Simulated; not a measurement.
# TaAgC: from a guess to a relaxed structure, part 2 of 2

The task: take a trial cell of TaAgC to zero force and stress.

DFT PBE, scalar-relativistic, plane waves, PAW. The steps go on from the part before.

**4. Final relaxation**

The end of the coarse run is made exact in the group found at a tolerance of 0.06 Å and reduced to its primitive cell.

input.yaml reads:

```yaml
crystal:
  lattice:
    - [3.7368408622, 0.0, 0.0]
    - [-1.8684204311, 3.2361991165, 0.0]
    - [0.0, 0.0, 3.3563523711]
  atoms:
    - { symbol: Ta, position: [0.6666666667, 0.3333333333, 0.0] }
    - { symbol: Ag, position: [0.0, 0.0, 0.5] }
    - { symbol: C, position: [0.3333333333, 0.6666666667, 0.5] }
basis:
  ecutwfc: 420
kpoints:
  mp_grid: { grid: [12, 12, 14] }
hamiltonian:
  xc: pbe
scf:
  occupations: { method: gaussian, width: 0.1 }
output:
  forces: true
  stress: true
  eigenvalues: true
  write_density: true
  write_potential: true
  elf: true
  volumetric_format: npy
relax:
  adjacent_minimum: "off"
  f_tol: 0.01
  max_steps: 80
  cell: { stress_tol: 0.05 }
```

Launch:

```console
$ dft run input.yaml --threads 1 --pin off --max-ram 2560MiB --backend cpu --events-out ev --progress --plain --runs-dir out
```

Standard output:

```text
Warning: RAYON_NUM_THREADS=1 ignored (pool sized by the plan → 1); use --threads N
Engine: dft, x86_64-unknown-linux-gnu
Pseudopotentials: kind: paw
Pseudopotential: Ta, paw, valence charge 13, recommended cutoff 420 eV (normal), Ta.paw
Pseudopotential: Ag, paw, valence charge 19, recommended cutoff 420 eV (normal), Ag.paw
Pseudopotential: C, paw, valence charge 4, recommended cutoff 420 eV (normal), C.paw
Functional definition: PBE
  parameter kappa = 0.804
  parameter beta = 0.06672455060314922
  exchange = pbe_x(kappa = kappa, mu = beta*pi^2/3)
  correlation = pbe_c(beta = beta)
Crystal: 3 atoms, lattice volume = 40.589 Å³
Basis set: ecut = 420 eV, 803 PW (Γ), exchange–correlation on 50×50×48 points (8 copies of the dense FFT grid, shifted against one another)
Bands: 22, of which v1, the nominal top of the filled ones, is band 18 counted from 1 (17 counted from 0)
Symmetry: 12 space group operations
Space group: P-6m2 (ITA 187), of the structure as read, at distance tolerance 3.4e-5 Å
k-points: 152 of 2016 (time reversal used)
Non-local potential: Ta, projectors of the file, l = 0: 3, l = 1: 2, l = 2: 2, l = 3: 1
Non-local potential: Ag, projectors of the file, l = 0: 3, l = 1: 2, l = 2: 2, l = 3: 1
Non-local potential: C, projectors of the file, l = 0: 2, l = 1: 2, l = 2: 1
PAW form: soft (Blöchl's): semilocal exchange-correlation on the pseudo side does not see the compensation charge
PAW one-centre angular grid: Ta, 590 points (default); XC on 64 Gauss nodes
PAW one-centre angular grid: Ag, 590 points (default); XC on 64 Gauss nodes
PAW one-centre angular grid: C, 110 points (default); XC on 64 Gauss nodes
Initial density: superposition of atomic densities (neutral atoms: chi_scale 0, normalization atom), corrected by the library's trained network
Initial wavefunctions: pseudopotential atomic-orbital guess
Functional: x = pbe(κ = 0.804, μ = 0.2195149727645171), c = pbe(β = 0.06672455060314922)
SCF iter   1: F=—  HF=-17769.821484 eV  |F-HF|=—  |Δ(HF+E_count)|=         —  Δρ=7.21e-3  dr2=1.74e-2  ethr=1.77e-3  ⟨swp⟩=4.8  Hψ=12406  notcnv=0
preconditioner: auto → none  [metal: Δε(μ)=0.035 eV  Ē_g=7.696 eV  σ=0.100 eV  W_gap=0.19  n_scr=8 (ndim 8)  ℏωp=26.1 eV  f_vac=0.000  D(μ)=0.37/eV (n_scr^D=0)  sad-step TF]
SCF iter   2: F=—  HF=-17769.822449 eV  |F-HF|=—  |Δ(HF+E_count)|=   9.65e-4  Δρ=4.51e-3  dr2=8.75e-3  ethr=4.84e-5  ⟨swp⟩=2.1  Hψ=5184  notcnv=0
SCF iter   3: F=—  HF=-17769.821471 eV  |F-HF|=—  |Δ(HF+E_count)|=   9.78e-4  Δρ=8.81e-4  dr2=2.67e-4  ethr=2.43e-5  ⟨swp⟩=2.2  Hψ=4175  notcnv=0
SCF iter   4: F=—  HF=-17769.821404 eV  |F-HF|=—  |Δ(HF+E_count)|=   6.67e-5  Δρ=2.81e-4  dr2=2.19e-5  ethr=7.42e-7  ⟨swp⟩=2.0  Hψ=6067  notcnv=0
SCF iter   5: F=—  HF=-17769.821414 eV  |F-HF|=—  |Δ(HF+E_count)|=   9.84e-6  Δρ=7.64e-5  dr2=2.12e-6  ethr=6.08e-8  ⟨swp⟩=2.2  Hψ=4991  notcnv=0
SCF iter   6: F=—  HF=-17769.821414 eV  |F-HF|=—  |Δ(HF+E_count)|=   5.77e-7  Δρ=1.93e-5  dr2=1.07e-7  ethr=5.89e-9  ⟨swp⟩=2.0  Hψ=4869  notcnv=0
SCF iter   7: F=-17769.821414 eV  HF=-17769.821414 eV  |F-HF|=2.61e-9  |Δ(HF+E_count)|=   3.01e-8  Δρ=3.61e-6  dr2=4.16e-9  ethr=2.78e-10  ⟨swp⟩=8.0  Hψ=19966  notcnv=0
the search or the solves at the SCF's close seem to have found levels that the self-consistency loop had missed (the run counts 1). By its estimate they hold under 1e-12 electrons; where the run keeps them, the occupations were computed again with them
SCF 1 converged in 7 iterations: F = -17769.821414 eV  dr2 = 4.16e-9
relax step   1: F+E_penalty+E_count = -17769.82141357 eV  Δ(F+E_penalty+E_count) = +0.000e0 eV  max|allowed force component| = 3.022e-16 eV/Å  Δτ_max = 0.0000 Å  P = -0.100 GPa  Ω = 40.589 Å³  (7 SCF iters, dr2 threshold 1.00e-7 eV, accepted)
Crystal: 3 atoms, lattice volume = 40.530 Å³
Initial density: handed on by an earlier stage of this run
Initial wavefunctions: those handed on with the density
iter 1 solved again at ethr=1.55e-7 eV; its pass at ethr=3.10e-3 eV (dr2=5.59e-5 eV) is discarded
SCF iter   1: F=—  HF=-17769.821488 eV  |F-HF|=—  |Δ(HF+E_count)|=         —  Δρ=3.13e-4  dr2=6.14e-5  ethr=1.55e-7  ⟨swp⟩=2.0  Hψ=16538  notcnv=0
preconditioner: auto → none  [metal: Δε(μ)=0.022 eV  Ē_g=7.663 eV  σ=0.100 eV  W_gap=0.13  n_scr=8 (ndim 8)  ℏωp=26.1 eV  f_vac=0.000  D(μ)=0.36/eV (n_scr^D=0)]
SCF iter   2: F=—  HF=-17769.821484 eV  |F-HF|=—  |Δ(HF+E_count)|=   3.91e-6  Δρ=8.60e-5  dr2=2.17e-6  ethr=1.55e-7  ⟨swp⟩=2.0  Hψ=4710  notcnv=0
SCF iter   3: F=—  HF=-17769.821484 eV  |F-HF|=—  |Δ(HF+E_count)|=   6.28e-7  Δρ=2.71e-5  dr2=2.97e-7  ethr=6.04e-9  ⟨swp⟩=2.5  Hψ=5707  notcnv=0
iter 4 did not close the SCF: its close was put off for the readings that it lacked (scf_convergence_deferred on its scf_iter line)
SCF iter   4: F=-17769.821484 eV  HF=-17769.821484 eV  |F-HF|=1.09e-10  |Δ(HF+E_count)|=   4.70e-8  Δρ=5.99e-6  dr2=5.75e-9  ethr=8.26e-10  ⟨swp⟩=2.0  Hψ=4627  notcnv=0
iter 5 did not close the SCF: its close was put off for the readings that it lacked (scf_convergence_deferred on its scf_iter line)
SCF iter   5: F=-17769.821484 eV  HF=-17769.821484 eV  |F-HF|=1.20e-10  |Δ(HF+E_count)|=  9.97e-10  Δρ=1.40e-6  dr2=3.06e-10  ethr=1.60e-11  ⟨swp⟩=2.1  Hψ=5626  notcnv=0
SCF iter   6: F=-17769.821484 eV  HF=-17769.821484 eV  |F-HF|=7.28e-12  |Δ(HF+E_count)|=  1.64e-10  Δρ=1.06e-7  dr2=3.33e-12  ethr=1.00e-12  ⟨swp⟩=4.4  Hψ=16484  notcnv=0
SCF 2 converged in 6 iterations: F = -17769.821484 eV  dr2 = 3.33e-12
relax step   2: F+E_penalty+E_count = -17769.82148361 eV  Δ(F+E_penalty+E_count) = -7.004e-5 eV  max|allowed force component| = 3.855e-16 eV/Å  Δτ_max = 0.0000 Å  P = +0.177 GPa  Ω = 40.530 Å³  energy of the carried Pulay correction = +7.019e-5 eV  (6 SCF iters, rejected (line search))
Crystal: 3 atoms, lattice volume = 40.567 Å³
iter 1 solved again at ethr=5.78e-8 eV; its pass at ethr=3.10e-3 eV (dr2=2.08e-5 eV) is discarded
SCF iter   1: F=—  HF=-17769.821451 eV  |F-HF|=—  |Δ(HF+E_count)|=         —  Δρ=1.89e-4  dr2=2.31e-5  ethr=5.78e-8  ⟨swp⟩=2.0  Hψ=16551  notcnv=0
preconditioner: auto → none  [metal: Δε(μ)=0.026 eV  Ē_g=7.663 eV  σ=0.100 eV  W_gap=0.15  n_scr=8 (ndim 8)  ℏωp=26.1 eV  f_vac=0.000  D(μ)=0.36/eV (n_scr^D=0)]
SCF iter   2: F=—  HF=-17769.821460 eV  |F-HF|=—  |Δ(HF+E_count)|=   9.44e-6  Δρ=4.95e-5  dr2=7.40e-7  ethr=5.78e-8  ⟨swp⟩=2.0  Hψ=4713  notcnv=0
SCF iter   3: F=—  HF=-17769.821458 eV  |F-HF|=—  |Δ(HF+E_count)|=   2.53e-6  Δρ=1.55e-5  dr2=1.11e-7  ethr=2.06e-9  ⟨swp⟩=2.4  Hψ=5669  notcnv=0
SCF iter   4: F=—  HF=-17769.821458 eV  |F-HF|=—  |Δ(HF+E_count)|=   2.16e-8  Δρ=3.09e-6  dr2=1.54e-9  ethr=3.07e-10  ⟨swp⟩=2.0  Hψ=4663  notcnv=0
SCF iter   5: F=—  HF=-17769.821458 eV  |F-HF|=—  |Δ(HF+E_count)|=  2.66e-10  Δρ=7.59e-7  dr2=8.98e-11  ethr=4.28e-12  ⟨swp⟩=2.1  Hψ=5759  notcnv=0
SCF iter   6: F=-17769.821458 eV  HF=-17769.821458 eV  |F-HF|=0.00e0  |Δ(HF+E_count)|=  5.09e-11  Δρ=6.84e-8  dr2=1.36e-12  ethr=1.00e-12  ⟨swp⟩=5.5  Hψ=13852  notcnv=0
SCF 3 converged in 6 iterations: F = -17769.821458 eV  dr2 = 1.36e-12
relax step   3: F+E_penalty+E_count = -17769.82145769 eV  Δ(F+E_penalty+E_count) = -4.412e-5 eV  max|allowed force component| = 1.195e-16 eV/Å  Δτ_max = 0.0000 Å  P = +0.002 GPa  Ω = 40.567 Å³  energy of the carried Pulay correction = +2.658e-5 eV  (6 SCF iters, accepted)
Initial wavefunctions: pseudopotential atomic-orbital guess (no wavefunctions were taken with the density)
iter 1 solved again at ethr=3.87e-8 eV; its pass at ethr=3.10e-3 eV (dr2=1.39e-5 eV) is discarded
SCF iter   1: F=—  HF=-17769.821426 eV  |F-HF|=—  |Δ(HF+E_count)|=         —  Δρ=2.74e-6  dr2=1.03e-9  ethr=3.87e-8  ⟨swp⟩=4.0  Hψ=22819  notcnv=0
eigensolver tolerance schedule: the retry pair's looser diagonalisation over-reported the residual by 13559.64 of it (diagonalisation noise at 0.20 of the residual, at the tolerance the schedule requests for it); recorded, not acted on — ethr = c·dr2/N_el stays at c = 1.0e-1
preconditioner: auto → none  [metal: Δε(μ)=0.026 eV  Ē_g=7.661 eV  σ=0.100 eV  W_gap=0.14  n_scr=8 (ndim 8)  ℏωp=26.1 eV  f_vac=0.000  D(μ)=0.36/eV (n_scr^D=0)]
SCF iter   2: F=—  HF=-17769.821434 eV  |F-HF|=—  |Δ(HF+E_count)|=   8.27e-6  Δρ=1.39e-6  dr2=2.24e-10  ethr=2.85e-12  ⟨swp⟩=3.1  Hψ=7822  notcnv=0
SCF iter   3: F=—  HF=-17769.821434 eV  |F-HF|=—  |Δ(HF+E_count)|=  2.22e-10  Δρ=7.31e-7  dr2=3.97e-11  ethr=1.00e-12  ⟨swp⟩=1.7  Hψ=4099  notcnv=0
iter 4 did not close the SCF: its close was put off for the readings that it lacked (scf_convergence_deferred on its scf_iter line)
SCF iter   4: F=-17769.821434 eV  HF=-17769.821434 eV  |F-HF|=7.28e-12  |Δ(HF+E_count)|=  1.09e-10  Δρ=1.28e-7  dr2=3.42e-12  ethr=1.00e-12  ⟨swp⟩=1.0  Hψ=3344  notcnv=0
iter 5 did not close the SCF: its close was put off for the readings that it lacked (scf_convergence_deferred on its scf_iter line)
SCF iter   5: F=-17769.821434 eV  HF=-17769.821434 eV  |F-HF|=3.64e-12  |Δ(HF+E_count)|=  1.09e-11  Δρ=2.18e-8  dr2=1.95e-13  ethr=1.00e-12  ⟨swp⟩=1.0  Hψ=3344  notcnv=0
iter 6 did not close the SCF: its close was put off for the readings that it lacked (scf_convergence_deferred on its scf_iter line)
SCF iter   6: F=-17769.821434 eV  HF=-17769.821434 eV  |F-HF|=3.64e-12  |Δ(HF+E_count)|=  7.28e-12  Δρ=8.18e-9  dr2=2.56e-14  ethr=1.00e-12  ⟨swp⟩=1.0  Hψ=3344  notcnv=0
iter 7 did not close the SCF: its close was put off for the readings that it lacked (scf_convergence_deferred on its scf_iter line)
SCF iter   7: F=-17769.821434 eV  HF=-17769.821434 eV  |F-HF|=3.64e-12  |Δ(HF+E_count)|=  3.64e-12  Δρ=1.92e-9  dr2=1.58e-15  ethr=1.00e-12  ⟨swp⟩=1.0  Hψ=3344  notcnv=0
SCF iter   8: F=-17769.821434 eV  HF=-17769.821434 eV  |F-HF|=3.64e-12  |Δ(HF+E_count)|=  3.64e-12  Δρ=6.99e-10  dr2=1.53e-16  ethr=1.00e-12  ⟨swp⟩=2.0  Hψ=8342  notcnv=0
SCF 4 converged in 8 iterations: F = -17769.821434 eV  dr2 = 1.53e-16
relax step   4: F+E_penalty+E_count = -17769.82143394 eV  Δ(F+E_penalty+E_count) = +2.375e-5 eV  max|allowed force component| = 1.388e-16 eV/Å  Δτ_max = 0.0000 Å  P = +0.001 GPa  Ω = 40.567 Å³  stress off target by 3.01e-2 GPa  SCF on the basis re-selected at this cell (its energy is not comparable with the rows above)  (8 SCF iters)
basis re-selected at this cell: Δ(F+E_penalty+E_count) = +2.375e-5 eV, ΔP = -0.001 GPa vs the last step (what re-selecting the basis moved, of the pressure what is left beyond the Pulay correction that the steps carried, after the strain that the cell walked since its last selection, with what the two solves' SCF thresholds leave and, on support functions, any second-order correction that the steps lacked; it is no measure of the basis error at this ecutwfc). This SCF's stress stands 3.01e-2 GPa from its target on what of the cell is left free (relax.cell.stress_tol is 5.00e-2 GPa) and its largest allowed force component is 1.39e-16 eV/Å (relax.f_tol is 1.00e-2 eV/Å): within both
SCF converged after 8 iterations
Free energy (F): -17769.821434 eV
Harris-Foulkes:  -17769.821434 eV  (|F-HF|=3.64e-12)
Internal energy: -17769.819612 eV  (E = F + TS)
E sigma→0 (E₀):  -17769.820523 eV
Entropy (-TS):   -0.001822 eV (-0.607 meV/atom)
Fermi energy:    18.912599 eV
--- Per-component energies (eV) ---
  E_band       = -327.239855
  E_kinetic    = 975.272729
  E_local      = -3082.198330  (includes V_loc(G=0)·N_el)
  E_nonlocal   = 115.637873
  E_hartree    = 1342.644038
  E_xc         = -451.081836
  E_vxc        = -498.405521  (∫ρ·V_xc dr)
  E_paw        = -12392.551681  (= ΣΔE_a)
  E_vpaw       = -522.835148  (= ΣTr[D̂ρ^β])
  E_aug_tail   = 0.000464  (compensation charges beyond the density's cutoff)
  E_ewald      = -4277.542869
  E_smearing   = -0.001822  (= −TS)
  E_closure    = 0.000000  (closes the sum)
  Σ components = -17769.821434   (vs F -17769.821434, Δ=0.00e0)
--- Forces (eV/Å), atoms counted from 1 ---
  atom   1  Ta     0.00000000     0.00000000    -0.00000000
  atom   2  Ag    -0.00000000    -0.00000000     0.00000000
  atom   3  C      0.00000000     0.00000000    -0.00000000
  max |Σ_I F_I| component: 1.39e-16 eV/Å
--- Stress (GPa, compression-positive) ---
        0.016947      -0.000000       0.000000
        0.000000       0.016947       0.000000
       -0.000000       0.000000      -0.030113
  P = ⅓ Tr σ = 0.0013 GPa (0.013 kbar)
--- Band table (eV; the first three rows and the last of 152) ---
  k-point 0: bands = ["-75.2610", "-50.4349", "-38.7652", "-38.7652", "-38.6323", "-16.8764", "-16.8764", "-16.8018", "5.3767", "10.7960", "10.7960", "11.1189", "12.3712", "12.3712", "16.5512", "16.5512", "16.6776", "17.3972", "19.0780", "20.1277", "20.1277", "21.7029"]
  k-point 1: bands = ["-75.2610", "-50.4346", "-38.7651", "-38.7651", "-38.6329", "-16.8757", "-16.8757", "-16.8112", "5.4322", "10.7737", "10.7737", "11.1594", "12.3498", "12.3498", "16.6153", "16.6153", "16.7874", "17.0388", "19.3263", "20.0241", "20.0241", "21.7557"]
  k-point 2: bands = ["-75.2609", "-50.4339", "-38.7649", "-38.7649", "-38.6345", "-16.8738", "-16.8738", "-16.8375", "5.5921", "10.7157", "10.7157", "11.2728", "12.2836", "12.2836", "16.2801", "16.8088", "16.8088", "17.1513", "19.7405", "19.7990", "19.7990", "21.7941"]
  k-point 151: bands = ["-75.2603", "-50.4267", "-38.7687", "-38.7682", "-38.6459", "-16.9660", "-16.9173", "-16.9059", "7.3020", "11.4228", "11.4389", "11.6348", "12.1172", "13.1129", "14.0206", "14.7752", "15.3814", "16.6968", "20.3775", "20.7536", "22.0662", "22.5173"]
--- Relaxed structure (3 steps of the walk, 2 accepted, 1 SCFs on fresh bases) ---
  F+E_penalty+E_count = -17769.82143394 eV   max|allowed force component| = 1.388e-16 eV/Å   (the final SCF, on the basis selected at the relaxed cell)
  cell:  # Å, volume = 40.5666 Å³
    - [3.7371507525316154, 1.720237114486719e-20, 4.3764384067777875e-20]
    - [-1.8685753762658077, 3.236467489464511, -2.1882192033888997e-20]
    - [3.9308255195703746e-20, -6.26976097747257e-35, 3.353949690325029]
  atoms:
    - { symbol: Ta, position: [0.6666666666666667, 0.3333333333333333, 1.2037062152420224e-35] }
    - { symbol: Ag, position: [-1.8356519782440842e-34, -1.5869892426568481e-34, 0.49999999999999994] }
    - { symbol: C, position: [0.3333333333333333, 0.6666666666666666, 0.49999999999999994] }
```

Wall time 36 s (1 thread of Intel Xeon 6975P-C (Granite Rapids), shared host); peak memory 0.48 GiB.

Relaxation path:

| step | energy from step 1 (eV/cell) | largest force component (eV/Å) | pressure (GPa) | volume (Å³) |
| --- | --- | --- | --- | --- |
| 1 | 0.0000 | 0.0000 | -0.10 | 40.59 |
| 2 | -0.0001 | 0.0000 | 0.18 | 40.53 |
| 3 | 0.0000 | 0.0000 | 0.00 | 40.57 |
| 4 | 0.0000 | 0.0000 | 0.00 | 40.57 |

Step 1 is the start. Step 4 repeats the geometry before it on a plane-wave basis chosen anew for that cell, so its energy need not be comparable with the rows above. Step 2 was tried and not accepted.

|  | before | after | change |
| --- | --- | --- | --- |
| a (Å) | 3.737 | 3.737 | 0.0 % |
| b (Å) | 3.737 | 3.737 | 0.0 % |
| c (Å) | 3.356 | 3.354 | -0.1 % |
| volume (Å³/atom) | 13.53 | 13.52 | -0.1 % |
| shortest distance (Å) | 2.157 | 2.158 | 0.0 % |
| space group (0.01 Å) | P-6m2 | P-6m2 | same |

Forces and stress were held to the start's 12 operations: a distortion of lower symmetry was not tested.

Density in a lattice plane of the grid's cell (edges 3.74 and 3.74 Å, at 0.500 of the third edge), which holds Ag and C.

Values in e/Å³, 12 rows by 12 columns:
```
14.22  7.35  1.92  0.61  0.52  0.60  0.58  0.51  0.57  1.81  7.00 13.60
 5.13  1.92  0.68  0.71  0.98  1.13  0.97  0.69  0.67  1.75  4.93  6.93
 1.05  0.61  0.71  1.20  1.51  1.53  1.18  0.69  0.56  0.93  1.72  1.79
 0.39  0.52  0.98  1.51  1.59  1.52  0.99  0.51  0.38  0.44  0.51  0.45
 0.32  0.60  1.13  1.53  1.52  1.13  0.60  0.32  0.26  0.26  0.26  0.26
 0.32  0.58  0.97  1.18  0.99  0.60  0.34  0.23  0.21  0.21  0.21  0.23
 0.32  0.51  0.69  0.69  0.51  0.32  0.23  0.20  0.20  0.20  0.20  0.23
 0.39  0.57  0.67  0.56  0.38  0.26  0.21  0.20  0.20  0.20  0.21  0.26
 1.05  1.81  1.75  0.93  0.44  0.26  0.21  0.20  0.20  0.21  0.27  0.48
 5.13  7.00  4.93  1.72  0.51  0.26  0.21  0.20  0.21  0.27  0.52  1.89
14.22 13.60  6.93  1.79  0.45  0.26  0.23  0.23  0.26  0.48  1.89  7.29
20.38 14.22  5.13  1.05  0.39  0.32  0.32  0.32  0.39  1.05  5.13 14.22
```
Columns run along the first of these edges and rows up along the second, over one cell in 12 and 12 even steps from the bottom left corner. Atoms in the plane (fractional): Ag at (1.00, 1.00), C at (0.33, 0.67).

ELF in the same plane.

Ten even steps from ' ' (0.10) to '@' (0.85):
```
@@%%##**==::..::--++********++--::..::==**##%%@@
####++==::..::==**##%%%%####**--::::--++**##%%%%
**++--::::--++##%%%%##%%%%%%**==::::--==++******
==--::::--**%%%%##****##%%%%##==::..::--==++++==
::..::==**%%##++--::--**##%%##==::..::::------::
..::==**%%##++::    ::**%%%%**--::....::::::::..
::==**##%%**--    ..==##%%##++--::..............
--++##%%##++--::::==**####**==--::..........::::
==**##%%##**++++**######**++--::::::::::::::::--
==**##%%%%%%####%%%%##**++--::::::::::::::::::--
==++**##%%%%%%####**++==--::::::::::::::::::::--
--==++++++**++++++==----::::::::----::::::::::--
::::::::::::::::::::::::::::::--------::::::::::
....................::::::::--------::::::::....
::::------::::......::::::::::--::::::::::......
====++++==----::....::::::::::::::::::......::--
********++==--::....::::::::::::::::....::--==++
##%%%%##**++--::....::::::::::::::......--==++**
@@@@%%##**==--......::--------::::....::==++##%%
@@@@%%##++--::..::--==========--::..::--++##%%@@
```
Columns run along the first of these edges and rows up along the second, over one cell in 24 and 20 even steps from the bottom left corner. Atoms in the plane (fractional): Ag at (1.00, 1.00), C at (0.33, 0.67).

Both are smooth fields of the valence electrons: close to the nuclei they are not physical.

Outside the cores ELF peaks at 0.79 beside C, off the lines to its neighbours, 0.7 Å from C.

**5. Variant: xc_grid 2, hubbard.sites [{species: Ta, l: d, u_eff: 4.0}], hubbard.double_counting amf, f_tol 0.02, max_displacement 0.1**

Edit input.yaml of step 4 so:

```diff
@@ -11,2 +11,3 @@
   ecutwfc: 420
+  xc_grid: 2
 kpoints:
@@ -15,2 +16,3 @@
   xc: pbe
+  hubbard: { sites: [{ species: Ta, l: d, u_eff: 4.0 }], double_counting: amf }
 scf:
@@ -19,12 +21,9 @@
   forces: true
+  eigenvalues: true
   stress: true
-  eigenvalues: true
-  write_density: true
-  write_potential: true
-  elf: true
-  volumetric_format: npy
 relax:
   adjacent_minimum: "off"
-  f_tol: 0.01
+  f_tol: 0.02
   max_steps: 80
   cell: { stress_tol: 0.05 }
+  max_displacement: 0.1
```

Launch:

```console
$ dft run input.yaml --threads 1 --pin off --max-ram 2560MiB --backend cpu --events-out ev --progress --plain --runs-dir out
```

Standard output, shortened:

```text
Warning: RAYON_NUM_THREADS=1 ignored (pool sized by the plan → 1); use --threads N
Ta: projections on atomic orbitals take those of the free atom [Kr 4d10 4f14] 5s2 5p6 5d3 6s2, of charge +0.00 (hamiltonian.pseudopotentials.projection_atoms); the dataset's partial waves leave at most 6.0e-5 of an orbital's norm unspanned inside its sphere
Ag: projections on atomic orbitals take those of the free atom [Ar 3d10] 4s2 4p6 4d10 5s1, of charge +0.00 (hamiltonian.pseudopotentials.projection_atoms); the dataset's partial waves leave at most 1.2e-5 of an orbital's norm unspanned inside its sphere
C: projections on atomic orbitals take those of the free atom [He] 2s2 2p2, of charge +0.00 (hamiltonian.pseudopotentials.projection_atoms); the dataset's partial waves leave at most 3.7e-9 of an orbital's norm unspanned inside its sphere
[...]
[... 1 set-up line as earlier in the session ...]
[...]
--- Stress (GPa, compression-positive) ---
        0.008907       0.000000       0.000000
        0.000000       0.008907      -0.000000
        0.000000      -0.000000      -0.033793
  P = ⅓ Tr σ = -0.0053 GPa (-0.053 kbar)
--- Band table (eV; the first three rows and the last of 152) ---
[... band rows left out ...]
[...]
Occupation matrices written to <dir>
--- Relaxed structure (5 steps of the walk, 5 accepted, 1 SCFs on fresh bases) ---
  F+E_penalty+E_count = -17769.85286036 eV   max|allowed force component| = 2.220e-16 eV/Å   (the final SCF, on the basis selected at the relaxed cell)
  cell:  # Å, volume = 40.5042 Å³
    - [3.7700139390252936, 1.8414756865364538e-18, 7.393725510758746e-19]
    - [-1.8850069695126468, 3.264927843817342, -3.696862755379361e-19]
    - [6.640889742073932e-19, 1.2617893967163548e-33, 3.2906675164207213]
  atoms:
    - { symbol: Ta, position: [0.6666666666666667, 0.33333333333333337, -1.925929944387236e-34] }
    - { symbol: Ag, position: [-6.620384183831123e-34, -3.347555433729289e-34, 0.5] }
    - { symbol: C, position: [0.33333333333333337, 0.6666666666666667, 0.5] }
```

Run time: 82 s. Hardware: 1 thread of Intel Xeon 6975P-C (Granite Rapids), shared host; peak memory 0.58 GiB.

```
    run     ending                                                    energy change  pressure (GPa)  gap (eV)  force (eV/Å)  cycles  time
 step 4  converged                                                                0             0.0      0.00          0.00       -  36 s
variant  converged  -10.5 meV/atom (Hubbard term changed: no physical gain or loss)             0.0      0.00          0.00       -  82 s
```

Changing the Hubbard U, double counting of the Hubbard term, convergence setting and walk settings moves the energy by -10.5 meV/atom, and the final volume goes from 40.57 to 40.50 Å³. The U term adds an energy of its own, so the shift says nothing about which run is better.

**6. Results**

This closing draws on all 2 parts. Changes of volume or cell count from the first structure of part 1.

| quantity | value |
| --- | --- |
| symmetry at the end (tolerance 0.05 Å) | space group P-6m2 (No. 187) |
| conventional cell | a = 3.737 Å, b = 3.737 Å, c = 3.354 Å, α = 90.00°, β = 90.00°, γ = 120.00° |
| volume | 13.52 Å³/atom |
| energy over the elements | +1.31 eV/atom |
| gap on the mesh | none (metal) |

What this shows: The space group P-6m2 (No. 187) is kept, and the volume per atom shrinks by 10.1 % from the first guess. The formation energy is positive, so the separate elements lie lower. No finished test with a distortion of lower symmetry is shown, so the end may be a saddle point. The runs treat Ta without spin-orbit coupling.
